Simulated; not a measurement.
Crystal: Ir3Rh.

```xyz
4
Lattice="-1.9191 1.9191 3.8427 1.9191 -1.9191 3.8427 1.9191 1.9191 -3.8427" Properties=species:S:1:pos:R:3 pbc="T T T"
Ir    0.0000    0.0000    3.8427
Ir    1.9191    0.0000    1.9214
Ir    0.0000    1.9191    1.9214
Rh    0.0000    0.0000    0.0000
```

The cell comes from a database or a generator and needn't be the stable form of this composition.

Base run:

```yaml
Program: an electronic-structure code
Functional: PBEsol
Potentials_or_basis: all-electron LAPW, scalar-relativistic
Cutoff: 262 eV
Density_cutoff: 1048 eV
Basis_error_allowed: 0.002 eV/atom
k_mesh: 10 × 10 × 10
Occupations: fermi-dirac, width 0.05 eV
Spin: no spin polarisation
```

Its results: pressure -6.3 GPa.

Task: The run is repeated on the same cell with these changes: functional from PBEsol to LDA. What comes out?

Result: Pressure -12.1 GPa.

LDA binds more tightly than PBEsol, so the same cell stands under less pressure.

Not every run made on this cell is shown here.

Wall time of the runs with 4 atoms in the input: LDA band structure, 1.7 min; PBEsol band structure, 1.8 min. They ran on 2 threads of Intel Xeon Platinum 8375C (Ice Lake). This isn't a like-for-like benchmark. The hosts were shared, so the times are rough. The program was a development build.
